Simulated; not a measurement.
# In2O3 (R-3c): Zn in place of In, part 3 of 4

What happens around Zn in place of In in In2O3 (R-3c)? The defect sits in a supercell of 40 host atoms, whose cell is held, in several charge states.

DFT PBEsol, scalar-relativistic, plane waves, PAW.

### Step 5. Charge -1, atoms relaxed

The input, input.yaml:

```yaml
crystal:
  lattice:
    - [-5.5124373156, -3.1826071681, 4.8456979816]
    - [5.5124373156, -3.1826071681, 4.8456979816]
    - [0.0, 6.3652143361, 4.8456979816]
  atoms:
    - { symbol: Zn, position: [0.6427635703, 0.6427635703, 0.6427635703] }
    - { symbol: In, position: [0.1430764516, 0.1423174636, 0.6442142447] }
    - { symbol: In, position: [0.1423174636, 0.6442142447, 0.1430764516] }
    - { symbol: In, position: [0.6442142447, 0.1430764516, 0.1423174636] }
    - { symbol: In, position: [0.8536362559, 0.8536362559, 0.8536362559] }
    - { symbol: In, position: [0.3603794149, 0.3600354144, 0.8564766862] }
    - { symbol: In, position: [0.3600354144, 0.8564766862, 0.3603794149] }
    - { symbol: In, position: [0.8564766862, 0.3603794149, 0.3600354144] }
    - { symbol: In, position: [0.3573779055, 0.3573779055, 0.3573779055] }
    - { symbol: In, position: [0.8541842893, 0.8551001474, 0.361976926] }
    - { symbol: In, position: [0.8551001474, 0.361976926, 0.8541842893] }
    - { symbol: In, position: [0.361976926, 0.8541842893, 0.8551001474] }
    - { symbol: In, position: [0.1419870331, 0.1419870331, 0.1419870331] }
    - { symbol: In, position: [0.6423423936, 0.641718429, 0.1449953334] }
    - { symbol: In, position: [0.641718429, 0.1449953334, 0.6423423936] }
    - { symbol: In, position: [0.1449953334, 0.6423423936, 0.641718429] }
    - { symbol: O, position: [0.6021246655, 0.2496603965, 0.3969579867] }
    - { symbol: O, position: [0.1023455777, 0.7511507175, 0.398247624] }
    - { symbol: O, position: [0.1005622991, 0.2524230111, 0.8978053538] }
    - { symbol: O, position: [0.6042340287, 0.7439129063, 0.897042652] }
    - { symbol: O, position: [0.2496603965, 0.3969579867, 0.6021246655] }
    - { symbol: O, position: [0.7439129063, 0.897042652, 0.6042340287] }
    - { symbol: O, position: [0.7511507175, 0.398247624, 0.1023455777] }
    - { symbol: O, position: [0.2524230111, 0.8978053538, 0.1005622991] }
    - { symbol: O, position: [0.3969579867, 0.6021246655, 0.2496603965] }
    - { symbol: O, position: [0.8978053538, 0.1005622991, 0.2524230111] }
    - { symbol: O, position: [0.897042652, 0.6042340287, 0.7439129063] }
    - { symbol: O, position: [0.398247624, 0.1023455777, 0.7511507175] }
    - { symbol: O, position: [0.4052547794, 0.7450031905, 0.603560023] }
    - { symbol: O, position: [0.8981373643, 0.2479184958, 0.6020329521] }
    - { symbol: O, position: [0.8967850541, 0.7495313783, 0.1021866482] }
    - { symbol: O, position: [0.39852375, 0.250764124, 0.1012530623] }
    - { symbol: O, position: [0.603560023, 0.4052547794, 0.7450031905] }
    - { symbol: O, position: [0.1021866482, 0.8967850541, 0.7495313783] }
    - { symbol: O, position: [0.1012530623, 0.39852375, 0.250764124] }
    - { symbol: O, position: [0.6020329521, 0.8981373643, 0.2479184958] }
    - { symbol: O, position: [0.7450031905, 0.603560023, 0.4052547794] }
    - { symbol: O, position: [0.250764124, 0.1012530623, 0.39852375] }
    - { symbol: O, position: [0.2479184958, 0.6020329521, 0.8981373643] }
    - { symbol: O, position: [0.7495313783, 0.1021866482, 0.8967850541] }
  host:
    lattice:
      - [2.7562186578, 1.591303584, 4.8456979816]
      - [-2.7562186578, 1.591303584, 4.8456979816]
      - [0.0, -3.1826071681, 4.8456979816]
    atoms:
      - { symbol: In, position: [0.6425528069, 0.6425528069, 0.6425528069] }
      - { symbol: In, position: [0.8574471931, 0.8574471931, 0.8574471931] }
      - { symbol: In, position: [0.3574471931, 0.3574471931, 0.3574471931] }
      - { symbol: In, position: [0.1425528069, 0.1425528069, 0.1425528069] }
      - { symbol: O, position: [0.0458555512, 0.75, 0.4541444488] }
      - { symbol: O, position: [0.75, 0.4541444488, 0.0458555512] }
      - { symbol: O, position: [0.4541444488, 0.0458555512, 0.75] }
      - { symbol: O, position: [0.9541444488, 0.25, 0.5458555512] }
      - { symbol: O, position: [0.5458555512, 0.9541444488, 0.25] }
      - { symbol: O, position: [0.25, 0.5458555512, 0.9541444488] }
total_charge: -1
basis:
  ecutwfc: 420
  xc_grid: 2
kpoints:
  mp_grid: { grid: [2, 2, 2], shift: [0.5, 0.5, 0.5] }
hamiltonian:
  xc: pbesol
scf:
  occupations: { method: gaussian, width: 0.02 }
output:
  forces: true
  stress: false
  eigenvalues: true
  charged_corrections:
    defect_position: [0.64255281, 0.64255281, 0.64255281]
    epsilon: [[12.1909, 0.0, 0.0], [0.0, 12.1909, 0.0], [0.0, 0.0, 15.1839]]
  write_density: true
  write_potential: true
  elf: true
  volumetric_format: npy
relax:
  adjacent_minimum: "off"
  f_tol: 0.03
  max_steps: 40
```

Run with:

```console
$ dft run input.yaml --threads 8 --pin off --max-ram 16384MiB --backend cpu --events-out ev --progress --plain --runs-dir out
```

Output, cut to the lines that bear on the results:

```text
Warning: RAYON_NUM_THREADS=8 ignored (pool sized by the plan → 8); use --threads N
[...]
Pseudopotentials: kind: paw
Pseudopotential: Zn, paw, valence charge 12, recommended cutoff 420 eV (normal), Zn.paw
Pseudopotential: In, paw, valence charge 13, recommended cutoff 420 eV (normal), In.paw
Pseudopotential: O, paw, valence charge 6, recommended cutoff 420 eV (normal), O.paw
Functional definition: PBEsol
[...]
Crystal: 40 atoms, lattice volume = 510.075 Å³
[...]
relax step   5: F+E_penalty+E_count = -99614.66192107 eV  Δ(F+E_penalty+E_count) = -2.535e-3 eV  max|allowed force component| = 1.551e-2 eV/Å  Δτ_max = 0.0288 Å  (5 SCF iters, dr2 threshold 2.48e-6 eV, accepted)
[...]
relax step   6: F+E_penalty+E_count = -99614.66192144 eV  Δ(F+E_penalty+E_count) = -3.644e-7 eV  max|allowed force component| = 1.589e-2 eV/Å  Δτ_max = 0.0000 Å  (4 SCF iters, accepted)
SCF converged after 4 iterations
Free energy (F): -99614.661921 eV
[...]
E sigma→0 (E₀):  -99614.661921 eV
Fermi energy:    9.792121 eV
[...]
```

(Part 3 of 4 ends here.)

Wall time of the runs, where recorded: PBEsol single point (40 atoms), 2.5 s; PBEsol cell relaxation (10 atoms), 11 s; PBEsol relaxation (2 runs, 40 atoms), 43 to 84 s each. They ran on 8 threads of Arm Neoverse V1. The times give a sense of scale, and aren't a controlled comparison. The machines were shared with other jobs. The program was a development build.
